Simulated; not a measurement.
**TiH+ (triplet): B3LYP, r2SCANh over a scan of the distance Ti1–H2, def2-TZVPP**

How well do these functionals follow the top wave-function level for TiH+ (triplet) over a scan of the distance Ti1–H2?

The runs use an electronic-structure code, Gaussian basis; def2-TZVPP, all electrons in the functionals.

To be run: B3LYP, r2SCANh, at 1.323 Å; 1.522 Å; 1.694 Å; 1.899 Å; 2.086 Å; 2.290 Å; 2.746 Å; 3.188 Å; 3.760 Å; 4.484 Å; 5.793 Å.

48 further runs of the same task are left out: 30 for a known fault of the program, 18 that didn't finish. Runs told in other sessions of the task aren't counted.

## (1) The geometry

The geometry derives from a PBE0/def2-TZVP stationary point (not a proven minimum). One bond is set to the value named and the two fragments are kept rigid.

2 atoms, charge 1, spin multiplicity 3.

Atoms are counted from 1 here; the program's logs count them from 0.

Bond lengths: Ti1–H2 1.694 Å.

No dispersion term is added. B3LYP takes the VWN-RPA correlation.

The geometry shown and the zero of energy belong to the point 1.694 Å. The yardstick, FCI, and other wave-function levels (R restricted, U unrestricted, valence and pair active spaces) come from earlier runs.

## (2) B3LYP, 1.323 Å

Contents of in.yaml:

```yaml
crystal:
  periodic: [false, false, false]
  atoms:
    - {symbol: Ti, position_ang: [0.000000, 0.000000, 0.000000]}
    - {symbol: H, position_ang: [0.000000, 0.000000, 1.323000]}
basis:
  gaussian: {orbitals: def2-TZVPP}
total_charge: 1
magnetization: {spin_polarized: true, initial_magnetization: 2}
hamiltonian: {xc: {name: B3LYP}}
```

The run is started by

```bash
dft run in.yaml --threads 1 --pin off --events-out ev --progress --plain --max-ram 2393MiB
```

What it wrote:

```text
Functional definition: B3LYP
  name "B3LYP"
  cite "Stephens, Devlin, Chabalowski & Frisch, J. Phys. Chem. 98, 11623 (1994) doi:10.1021/j100096a001"
  cite "Becke, Phys. Rev. A 38, 3098 (1988) doi:10.1103/PhysRevA.38.3098"
  cite "Lee, Yang & Parr, Phys. Rev. B 37, 785 (1988) doi:10.1103/PhysRevB.37.785"
  cite "Vosko, Wilk & Nusair, Can. J. Phys. 58, 1200 (1980) doi:10.1139/p80-159"
  parameter a0 = 0.2
  parameter ax = 0.72
  parameter ac = 0.81
  exchange = (1 - a0 - ax)*slater_x + ax*b88_x + a0*exact_x
  correlation = (1 - ac)*vwn_rpa_c + ac*lyp_c
557 factors; their error is unknown
mean field evaluation 1: about -23114.8478 eV, gradient 4.1e1 eV
mean field evaluation 2: about -23105.5185 eV, gradient 6.0e1 eV
mean field evaluation 4: about -23120.3174 eV, gradient 3.8e0 eV
mean field evaluation 8: about -23120.4870 eV, gradient 8.2e-2 eV
mean field evaluation 16: about -23120.5534 eV, gradient 6.6e-1 eV
mean field evaluation 32: about -23114.8478 eV, gradient 4.1e1 eV
mean field -23120.82639629 eV, -849.6746982047 hartree, gradient 6.9e-6 eV, S^2 2.003430; 6 other end points of the search recorded, 0 dependent functions left out
reference -23120.82658671 eV, -849.6747052025 hartree; 12, 10 occupied and 66, 68 virtual orbitals, 557 factors
Total energy: -23120.82658671 eV, -849.6747052025 hartree
```

Run time: 11 s. Hardware: 1 thread of Arm Neoverse V1, shared host.

From the report: ⟨S²⟩ of the determinant 2.003 (pure triplet: 2.00).

## (3) B3LYP, 1.522 Å

Edit in.yaml of step 2 so:

```diff
@@ -4,3 +4,3 @@
     - {symbol: Ti, position_ang: [0.000000, 0.000000, 0.000000]}
-    - {symbol: H, position_ang: [0.000000, 0.000000, 1.323000]}
+    - {symbol: H, position_ang: [0.000000, 0.000000, 1.522000]}
 basis:
```

Same command.

What it wrote, shortened:

```text
Functional definition: B3LYP
  name "B3LYP"
  cite "Stephens, Devlin, Chabalowski & Frisch, J. Phys. Chem. 98, 11623 (1994) doi:10.1021/j100096a001"
  cite "Becke, Phys. Rev. A 38, 3098 (1988) doi:10.1103/PhysRevA.38.3098"
  cite "Lee, Yang & Parr, Phys. Rev. B 37, 785 (1988) doi:10.1103/PhysRevB.37.785"
  cite "Vosko, Wilk & Nusair, Can. J. Phys. 58, 1200 (1980) doi:10.1139/p80-159"
[...]
557 factors; their error is unknown
[...]
mean field -23121.86807119 eV, -849.7129790512 hartree, gradient 8.1e-6 eV, S^2 2.005622; 6 other end points of the search recorded, 0 dependent functions left out
reference -23121.86825975 eV, -849.7129859805 hartree; 12, 10 occupied and 66, 68 virtual orbitals, 557 factors
Total energy: -23121.86825975 eV, -849.7129859805 hartree
```

Run time: 12 s. Hardware: 1 thread of Arm Neoverse V1, shared host.

From the report: ⟨S²⟩ of the determinant 2.006 (pure triplet: 2.00).

## (4) B3LYP, 1.694 Å

Edit in.yaml of step 3 so:

```diff
@@ -4,3 +4,3 @@
     - {symbol: Ti, position_ang: [0.000000, 0.000000, 0.000000]}
-    - {symbol: H, position_ang: [0.000000, 0.000000, 1.522000]}
+    - {symbol: H, position_ang: [0.000000, 0.000000, 1.694400]}
 basis:
```

Launched as before.

What it wrote, shortened:

```text
Functional definition: B3LYP
  name "B3LYP"
  cite "Stephens, Devlin, Chabalowski & Frisch, J. Phys. Chem. 98, 11623 (1994) doi:10.1021/j100096a001"
  cite "Becke, Phys. Rev. A 38, 3098 (1988) doi:10.1103/PhysRevA.38.3098"
  cite "Lee, Yang & Parr, Phys. Rev. B 37, 785 (1988) doi:10.1103/PhysRevB.37.785"
  cite "Vosko, Wilk & Nusair, Can. J. Phys. 58, 1200 (1980) doi:10.1139/p80-159"
[...]
557 factors; their error is unknown
[...]
mean field -23122.08004683 eV, -849.7207690122 hartree, gradient 9.0e-6 eV, S^2 2.008859; 7 other end points of the search recorded, 0 dependent functions left out
reference -23122.08023513 eV, -849.7207759322 hartree; 12, 10 occupied and 66, 68 virtual orbitals, 557 factors
Total energy: -23122.08023513 eV, -849.7207759322 hartree
```

Run time: 13 s. Hardware: 1 thread of Arm Neoverse V1, shared host.

From the report: ⟨S²⟩ of the determinant 2.009 (pure triplet: 2.00).

## (5) B3LYP, 1.899 Å

Edit in.yaml of step 4 so:

```diff
@@ -4,3 +4,3 @@
     - {symbol: Ti, position_ang: [0.000000, 0.000000, 0.000000]}
-    - {symbol: H, position_ang: [0.000000, 0.000000, 1.694400]}
+    - {symbol: H, position_ang: [0.000000, 0.000000, 1.899000]}
 basis:
```

The command is unchanged.

What it wrote, shortened:

```text
Functional definition: B3LYP
  name "B3LYP"
  cite "Stephens, Devlin, Chabalowski & Frisch, J. Phys. Chem. 98, 11623 (1994) doi:10.1021/j100096a001"
  cite "Becke, Phys. Rev. A 38, 3098 (1988) doi:10.1103/PhysRevA.38.3098"
  cite "Lee, Yang & Parr, Phys. Rev. B 37, 785 (1988) doi:10.1103/PhysRevB.37.785"
  cite "Vosko, Wilk & Nusair, Can. J. Phys. 58, 1200 (1980) doi:10.1139/p80-159"
[...]
557 factors; their error is unknown
[...]
mean field -23121.90360837 eV, -849.7142850186 hartree, gradient 7.2e-6 eV, S^2 2.017215; 6 other end points of the search recorded, 0 dependent functions left out
reference -23121.90379746 eV, -849.7142919675 hartree; 12, 10 occupied and 66, 68 virtual orbitals, 557 factors
Total energy: -23121.90379746 eV, -849.7142919675 hartree
```

Run time: 11 s. Hardware: 1 thread of Arm Neoverse V1, shared host.

From the report: ⟨S²⟩ of the determinant 2.017 (pure triplet: 2.00).

From 1.694 Å: +0.176 eV.

## (6) B3LYP, 2.086 Å

Edit in.yaml of step 5 so:

```diff
@@ -4,3 +4,3 @@
     - {symbol: Ti, position_ang: [0.000000, 0.000000, 0.000000]}
-    - {symbol: H, position_ang: [0.000000, 0.000000, 1.899000]}
+    - {symbol: H, position_ang: [0.000000, 0.000000, 2.086000]}
 basis:
```

Same command.

What it wrote, shortened:

```text
Functional definition: B3LYP
  name "B3LYP"
  cite "Stephens, Devlin, Chabalowski & Frisch, J. Phys. Chem. 98, 11623 (1994) doi:10.1021/j100096a001"
  cite "Becke, Phys. Rev. A 38, 3098 (1988) doi:10.1103/PhysRevA.38.3098"
  cite "Lee, Yang & Parr, Phys. Rev. B 37, 785 (1988) doi:10.1103/PhysRevB.37.785"
  cite "Vosko, Wilk & Nusair, Can. J. Phys. 58, 1200 (1980) doi:10.1139/p80-159"
[...]
557 factors; their error is unknown
[...]
mean field -23121.54675053 eV, -849.7011707348 hartree, gradient 4.5e-6 eV, S^2 2.038630; 6 other end points of the search recorded, 0 dependent functions left out
reference -23121.54694256 eV, -849.7011777918 hartree; 12, 10 occupied and 66, 68 virtual orbitals, 557 factors
Total energy: -23121.54694256 eV, -849.7011777918 hartree
```

It took 13 s on 1 thread of Arm Neoverse V1, shared host.

From the report: ⟨S²⟩ of the determinant 2.039 (pure triplet: 2.00).

From 1.694 Å: +0.533 eV.

## (7) B3LYP, 2.290 Å

Edit in.yaml of step 6 so:

```diff
@@ -4,3 +4,3 @@
     - {symbol: Ti, position_ang: [0.000000, 0.000000, 0.000000]}
-    - {symbol: H, position_ang: [0.000000, 0.000000, 2.086000]}
+    - {symbol: H, position_ang: [0.000000, 0.000000, 2.290000]}
 basis:
```

Same command.

What it wrote, shortened:

```text
Functional definition: B3LYP
  name "B3LYP"
  cite "Stephens, Devlin, Chabalowski & Frisch, J. Phys. Chem. 98, 11623 (1994) doi:10.1021/j100096a001"
  cite "Becke, Phys. Rev. A 38, 3098 (1988) doi:10.1103/PhysRevA.38.3098"
  cite "Lee, Yang & Parr, Phys. Rev. B 37, 785 (1988) doi:10.1103/PhysRevB.37.785"
  cite "Vosko, Wilk & Nusair, Can. J. Phys. 58, 1200 (1980) doi:10.1139/p80-159"
[...]
557 factors; their error is unknown
[...]
mean field -23121.08713094 eV, -849.6842800262 hartree, gradient 2.9e-6 eV, S^2 2.117597; 6 other end points of the search recorded, 0 dependent functions left out
reference -23121.08732812 eV, -849.6842872726 hartree; 12, 10 occupied and 66, 68 virtual orbitals, 557 factors
Total energy: -23121.08732812 eV, -849.6842872726 hartree
```

It took 14 s on 1 thread of Arm Neoverse V1, shared host.

From the report: ⟨S²⟩ of the determinant 2.118 (pure triplet: 2.00).

From 1.694 Å: +0.993 eV.

## (8) B3LYP, 2.746 Å

Edit in.yaml of step 7 so:

```diff
@@ -4,3 +4,3 @@
     - {symbol: Ti, position_ang: [0.000000, 0.000000, 0.000000]}
-    - {symbol: H, position_ang: [0.000000, 0.000000, 2.290000]}
+    - {symbol: H, position_ang: [0.000000, 0.000000, 2.746000]}
 basis:
```

Launched as before.

What it wrote, shortened:

```text
Functional definition: B3LYP
  name "B3LYP"
  cite "Stephens, Devlin, Chabalowski & Frisch, J. Phys. Chem. 98, 11623 (1994) doi:10.1021/j100096a001"
  cite "Becke, Phys. Rev. A 38, 3098 (1988) doi:10.1103/PhysRevA.38.3098"
  cite "Lee, Yang & Parr, Phys. Rev. B 37, 785 (1988) doi:10.1103/PhysRevB.37.785"
  cite "Vosko, Wilk & Nusair, Can. J. Phys. 58, 1200 (1980) doi:10.1139/p80-159"
[...]
557 factors; their error is unknown
[...]
mean field -23120.24499087 eV, -849.6533319494 hartree, gradient 8.7e-6 eV, S^2 2.540061; 21 other end points of the search recorded, 0 dependent functions left out
reference -23120.24519657 eV, -849.6533395091 hartree; 12, 10 occupied and 66, 68 virtual orbitals, 557 factors
Total energy: -23120.24519657 eV, -849.6533395091 hartree
```

It took 45 s on 1 thread of Arm Neoverse V1, shared host.

From the report: ⟨S²⟩ of the determinant 2.540 (pure triplet: 2.00). The determinant of B3LYP (⟨S²⟩ 2.54) is far from a pure spin state, so its energy mixes those of several spin states; that is harmless only where they are near-degenerate.

From 1.694 Å: +1.835 eV.

## (9) B3LYP, 3.188 Å

Edit in.yaml of step 8 so:

```diff
@@ -4,3 +4,3 @@
     - {symbol: Ti, position_ang: [0.000000, 0.000000, 0.000000]}
-    - {symbol: H, position_ang: [0.000000, 0.000000, 2.746000]}
+    - {symbol: H, position_ang: [0.000000, 0.000000, 3.188000]}
 basis:
```

The command is unchanged.

What it wrote, shortened:

```text
Functional definition: B3LYP
  name "B3LYP"
  cite "Stephens, Devlin, Chabalowski & Frisch, J. Phys. Chem. 98, 11623 (1994) doi:10.1021/j100096a001"
  cite "Becke, Phys. Rev. A 38, 3098 (1988) doi:10.1103/PhysRevA.38.3098"
  cite "Lee, Yang & Parr, Phys. Rev. B 37, 785 (1988) doi:10.1103/PhysRevB.37.785"
  cite "Vosko, Wilk & Nusair, Can. J. Phys. 58, 1200 (1980) doi:10.1139/p80-159"
[...]
557 factors; their error is unknown
[...]
mean field -23119.83834169 eV, -849.6383878680 hartree, gradient 6.2e-6 eV, S^2 2.830000; 21 other end points of the search recorded, 0 dependent functions left out
reference -23119.83855284 eV, -849.6383956274 hartree; 12, 10 occupied and 66, 68 virtual orbitals, 557 factors
Total energy: -23119.83855284 eV, -849.6383956274 hartree
```

It took 49 s on 1 thread of Arm Neoverse V1, shared host.

From the report: ⟨S²⟩ of the determinant 2.830 (pure triplet: 2.00). The determinant of B3LYP (⟨S²⟩ 2.83) is far from a pure spin state, so its energy mixes those of several spin states; that is harmless only where they are near-degenerate.

From 1.694 Å: +2.242 eV.

## (10) B3LYP, 3.760 Å

Edit in.yaml of step 9 so:

```diff
@@ -4,3 +4,3 @@
     - {symbol: Ti, position_ang: [0.000000, 0.000000, 0.000000]}
-    - {symbol: H, position_ang: [0.000000, 0.000000, 3.188000]}
+    - {symbol: H, position_ang: [0.000000, 0.000000, 3.760000]}
 basis:
```

Launched as before.

What it wrote, shortened:

```text
Functional definition: B3LYP
  name "B3LYP"
  cite "Stephens, Devlin, Chabalowski & Frisch, J. Phys. Chem. 98, 11623 (1994) doi:10.1021/j100096a001"
  cite "Becke, Phys. Rev. A 38, 3098 (1988) doi:10.1103/PhysRevA.38.3098"
  cite "Lee, Yang & Parr, Phys. Rev. B 37, 785 (1988) doi:10.1103/PhysRevB.37.785"
  cite "Vosko, Wilk & Nusair, Can. J. Phys. 58, 1200 (1980) doi:10.1139/p80-159"
[...]
557 factors; their error is unknown
[...]
mean field -23119.65713880 eV, -849.6317287846 hartree, gradient 5.4e-6 eV, S^2 2.965488; 20 other end points of the search recorded, 0 dependent functions left out
reference -23119.65735780 eV, -849.6317368327 hartree; 12, 10 occupied and 66, 68 virtual orbitals, 557 factors
Total energy: -23119.65735780 eV, -849.6317368327 hartree
```

Run time: 72 s. Hardware: 1 thread of Arm Neoverse V1, shared host.

From the report: ⟨S²⟩ of the determinant 2.965 (pure triplet: 2.00). The determinant of B3LYP (⟨S²⟩ 2.97) is far from a pure spin state, so its energy mixes those of several spin states; that is harmless only where they are near-degenerate.

From 1.694 Å: +2.423 eV.

## (11) B3LYP, 4.484 Å

Edit in.yaml of step 10 so:

```diff
@@ -4,3 +4,3 @@
     - {symbol: Ti, position_ang: [0.000000, 0.000000, 0.000000]}
-    - {symbol: H, position_ang: [0.000000, 0.000000, 3.760000]}
+    - {symbol: H, position_ang: [0.000000, 0.000000, 4.484000]}
 basis:
```

Same command.

What it wrote, shortened:

```text
Functional definition: B3LYP
  name "B3LYP"
  cite "Stephens, Devlin, Chabalowski & Frisch, J. Phys. Chem. 98, 11623 (1994) doi:10.1021/j100096a001"
  cite "Becke, Phys. Rev. A 38, 3098 (1988) doi:10.1103/PhysRevA.38.3098"
  cite "Lee, Yang & Parr, Phys. Rev. B 37, 785 (1988) doi:10.1103/PhysRevB.37.785"
  cite "Vosko, Wilk & Nusair, Can. J. Phys. 58, 1200 (1980) doi:10.1139/p80-159"
[...]
557 factors; their error is unknown
[...]
mean field -23119.59808031 eV, -849.6295584250 hartree, gradient 5.2e-6 eV, S^2 2.995524; 14 other end points of the search recorded, 0 dependent functions left out
reference -23119.59830788 eV, -849.6295667879 hartree; 12, 10 occupied and 66, 68 virtual orbitals, 557 factors
Total energy: -23119.59830788 eV, -849.6295667879 hartree
```

Wall time 82 s (1 thread of Arm Neoverse V1, shared host).

From the report: ⟨S²⟩ of the determinant 2.996 (pure triplet: 2.00). The determinant of B3LYP (⟨S²⟩ 3.00) is far from a pure spin state, so its energy mixes those of several spin states; that is harmless only where they are near-degenerate.

From 1.694 Å: +2.482 eV.

## (12) B3LYP, 5.793 Å

Edit in.yaml of step 11 so:

```diff
@@ -4,3 +4,3 @@
     - {symbol: Ti, position_ang: [0.000000, 0.000000, 0.000000]}
-    - {symbol: H, position_ang: [0.000000, 0.000000, 4.484000]}
+    - {symbol: H, position_ang: [0.000000, 0.000000, 5.793000]}
 basis:
```

The command is unchanged.

What it wrote, shortened:

```text
Functional definition: B3LYP
  name "B3LYP"
  cite "Stephens, Devlin, Chabalowski & Frisch, J. Phys. Chem. 98, 11623 (1994) doi:10.1021/j100096a001"
  cite "Becke, Phys. Rev. A 38, 3098 (1988) doi:10.1103/PhysRevA.38.3098"
  cite "Lee, Yang & Parr, Phys. Rev. B 37, 785 (1988) doi:10.1103/PhysRevB.37.785"
  cite "Vosko, Wilk & Nusair, Can. J. Phys. 58, 1200 (1980) doi:10.1139/p80-159"
[...]
557 factors; their error is unknown
[...]
mean field -23119.57756121 eV, -849.6288043621 hartree, gradient 1.4e-6 eV, S^2 3.000548; 14 other end points of the search recorded, 0 dependent functions left out
reference -23119.57781029 eV, -849.6288135156 hartree; 12, 10 occupied and 66, 68 virtual orbitals, 557 factors
Total energy: -23119.57781029 eV, -849.6288135156 hartree
```

Wall time 2.7 min (1 thread of Arm Neoverse V1, shared host).

From the report: ⟨S²⟩ of the determinant 3.001 (pure triplet: 2.00). The determinant of B3LYP (⟨S²⟩ 3.00) is far from a pure spin state, so its energy mixes those of several spin states; that is harmless only where they are near-degenerate.

From 1.694 Å: +2.502 eV.

## (13) r2SCANh, 1.323 Å

Contents of in.yaml:

```yaml
crystal:
  periodic: [false, false, false]
  atoms:
    - {symbol: Ti, position_ang: [0.000000, 0.000000, 0.000000]}
    - {symbol: H, position_ang: [0.000000, 0.000000, 1.323000]}
basis:
  gaussian: {orbitals: def2-TZVPP}
total_charge: 1
magnetization: {spin_polarized: true, initial_magnetization: 2}
hamiltonian: {xc: {name: r2SCANh}}
```

Same command.

What it wrote, shortened:

```text
Functional definition: r2SCANh
  name "r2SCANh"
  cite "Bursch, Neugebauer, Ehlert & Grimme, J. Chem. Phys. 156, 134105 (2022) doi:10.1063/5.0086040"
  cite "Furness, Kaplan, Ning, Perdew & Sun, J. Phys. Chem. Lett. 11, 8208 (2020) doi:10.1021/acs.jpclett.0c02405"
  cite "Furness, Kaplan, Ning, Perdew & Sun, J. Phys. Chem. Lett. 11, 9248 (2020) doi:10.1021/acs.jpclett.0c03077"
  parent r2scan
[...]
500 factors; their error is unknown
[...]
mean field -23119.22664255 eV, -849.6159083391 hartree, gradient 2.8e-6 eV, S^2 2.004346; 6 other end points of the search recorded, 0 dependent functions left out
reference -23119.22665646 eV, -849.6159088503 hartree; 12, 10 occupied and 66, 68 virtual orbitals, 500 factors
Total energy: -23119.22665646 eV, -849.6159088503 hartree
```

Run time: 19 s. Hardware: 1 thread of Arm Neoverse V1, shared host.

From the report: ⟨S²⟩ of the determinant 2.004 (pure triplet: 2.00).

## (14) r2SCANh, 1.522 Å

Edit in.yaml of step 13 so:

```diff
@@ -4,3 +4,3 @@
     - {symbol: Ti, position_ang: [0.000000, 0.000000, 0.000000]}
-    - {symbol: H, position_ang: [0.000000, 0.000000, 1.323000]}
+    - {symbol: H, position_ang: [0.000000, 0.000000, 1.522000]}
 basis:
```

Launched as before.

What it wrote, shortened:

```text
Functional definition: r2SCANh
  name "r2SCANh"
  cite "Bursch, Neugebauer, Ehlert & Grimme, J. Chem. Phys. 156, 134105 (2022) doi:10.1063/5.0086040"
  cite "Furness, Kaplan, Ning, Perdew & Sun, J. Phys. Chem. Lett. 11, 8208 (2020) doi:10.1021/acs.jpclett.0c02405"
  cite "Furness, Kaplan, Ning, Perdew & Sun, J. Phys. Chem. Lett. 11, 9248 (2020) doi:10.1021/acs.jpclett.0c03077"
  parent r2scan
[...]
500 factors; their error is unknown
[...]
mean field -23120.24623726 eV, -849.6533777535 hartree, gradient 3.2e-6 eV, S^2 2.008118; 8 other end points of the search recorded, 0 dependent functions left out
reference -23120.24625019 eV, -849.6533782288 hartree; 12, 10 occupied and 66, 68 virtual orbitals, 500 factors
Total energy: -23120.24625019 eV, -849.6533782288 hartree
```

Run time: 20 s. Hardware: 1 thread of Arm Neoverse V1, shared host.

From the report: ⟨S²⟩ of the determinant 2.008 (pure triplet: 2.00).

## (15) r2SCANh, 1.694 Å

Edit in.yaml of step 14 so:

```diff
@@ -4,3 +4,3 @@
     - {symbol: Ti, position_ang: [0.000000, 0.000000, 0.000000]}
-    - {symbol: H, position_ang: [0.000000, 0.000000, 1.522000]}
+    - {symbol: H, position_ang: [0.000000, 0.000000, 1.694400]}
 basis:
```

The command is unchanged.

What it wrote, shortened:

```text
Functional definition: r2SCANh
  name "r2SCANh"
  cite "Bursch, Neugebauer, Ehlert & Grimme, J. Chem. Phys. 156, 134105 (2022) doi:10.1063/5.0086040"
  cite "Furness, Kaplan, Ning, Perdew & Sun, J. Phys. Chem. Lett. 11, 8208 (2020) doi:10.1021/acs.jpclett.0c02405"
  cite "Furness, Kaplan, Ning, Perdew & Sun, J. Phys. Chem. Lett. 11, 9248 (2020) doi:10.1021/acs.jpclett.0c03077"
  parent r2scan
[...]
500 factors; their error is unknown
[...]
mean field -23120.44189918 eV, -849.6605681967 hartree, gradient 1.6e-6 eV, S^2 2.014931; 6 other end points of the search recorded, 0 dependent functions left out
reference -23120.44191150 eV, -849.6605686493 hartree; 12, 10 occupied and 66, 68 virtual orbitals, 500 factors
Total energy: -23120.44191150 eV, -849.6605686493 hartree
```

It took 20 s on 1 thread of Arm Neoverse V1, shared host.

From the report: ⟨S²⟩ of the determinant 2.015 (pure triplet: 2.00).

## (16) r2SCANh, 1.899 Å

Edit in.yaml of step 15 so:

```diff
@@ -4,3 +4,3 @@
     - {symbol: Ti, position_ang: [0.000000, 0.000000, 0.000000]}
-    - {symbol: H, position_ang: [0.000000, 0.000000, 1.694400]}
+    - {symbol: H, position_ang: [0.000000, 0.000000, 1.899000]}
 basis:
```

The command is unchanged.

What it wrote, shortened:

```text
Functional definition: r2SCANh
  name "r2SCANh"
  cite "Bursch, Neugebauer, Ehlert & Grimme, J. Chem. Phys. 156, 134105 (2022) doi:10.1063/5.0086040"
  cite "Furness, Kaplan, Ning, Perdew & Sun, J. Phys. Chem. Lett. 11, 8208 (2020) doi:10.1021/acs.jpclett.0c02405"
  cite "Furness, Kaplan, Ning, Perdew & Sun, J. Phys. Chem. Lett. 11, 9248 (2020) doi:10.1021/acs.jpclett.0c03077"
  parent r2scan
[...]
500 factors; their error is unknown
[...]
mean field -23120.25112389 eV, -849.6535573340 hartree, gradient 1.0e-5 eV, S^2 2.036037; 6 other end points of the search recorded, 0 dependent functions left out
reference -23120.25113596 eV, -849.6535577774 hartree; 12, 10 occupied and 66, 68 virtual orbitals, 500 factors
Total energy: -23120.25113596 eV, -849.6535577774 hartree
```

Wall time 22 s (1 thread of Arm Neoverse V1, shared host).

From the report: ⟨S²⟩ of the determinant 2.036 (pure triplet: 2.00).

From 1.694 Å: +0.191 eV.

## (17) r2SCANh, 2.086 Å

Edit in.yaml of step 16 so:

```diff
@@ -4,3 +4,3 @@
     - {symbol: Ti, position_ang: [0.000000, 0.000000, 0.000000]}
-    - {symbol: H, position_ang: [0.000000, 0.000000, 1.899000]}
+    - {symbol: H, position_ang: [0.000000, 0.000000, 2.086000]}
 basis:
```

Launched as before.

What it wrote, shortened:

```text
Functional definition: r2SCANh
  name "r2SCANh"
  cite "Bursch, Neugebauer, Ehlert & Grimme, J. Chem. Phys. 156, 134105 (2022) doi:10.1063/5.0086040"
  cite "Furness, Kaplan, Ning, Perdew & Sun, J. Phys. Chem. Lett. 11, 8208 (2020) doi:10.1021/acs.jpclett.0c02405"
  cite "Furness, Kaplan, Ning, Perdew & Sun, J. Phys. Chem. Lett. 11, 9248 (2020) doi:10.1021/acs.jpclett.0c03077"
  parent r2scan
[...]
500 factors; their error is unknown
[...]
mean field -23119.89134593 eV, -849.6403357377 hartree, gradient 1.3e-6 eV, S^2 2.098412; 11 other end points of the search recorded, 0 dependent functions left out
reference -23119.89135863 eV, -849.6403362044 hartree; 12, 10 occupied and 66, 68 virtual orbitals, 500 factors
Total energy: -23119.89135863 eV, -849.6403362044 hartree
```

Run time: 34 s. Hardware: 1 thread of Arm Neoverse V1, shared host.

From the report: ⟨S²⟩ of the determinant 2.098 (pure triplet: 2.00).

From 1.694 Å: +0.551 eV.

[end of part 1 of 2]
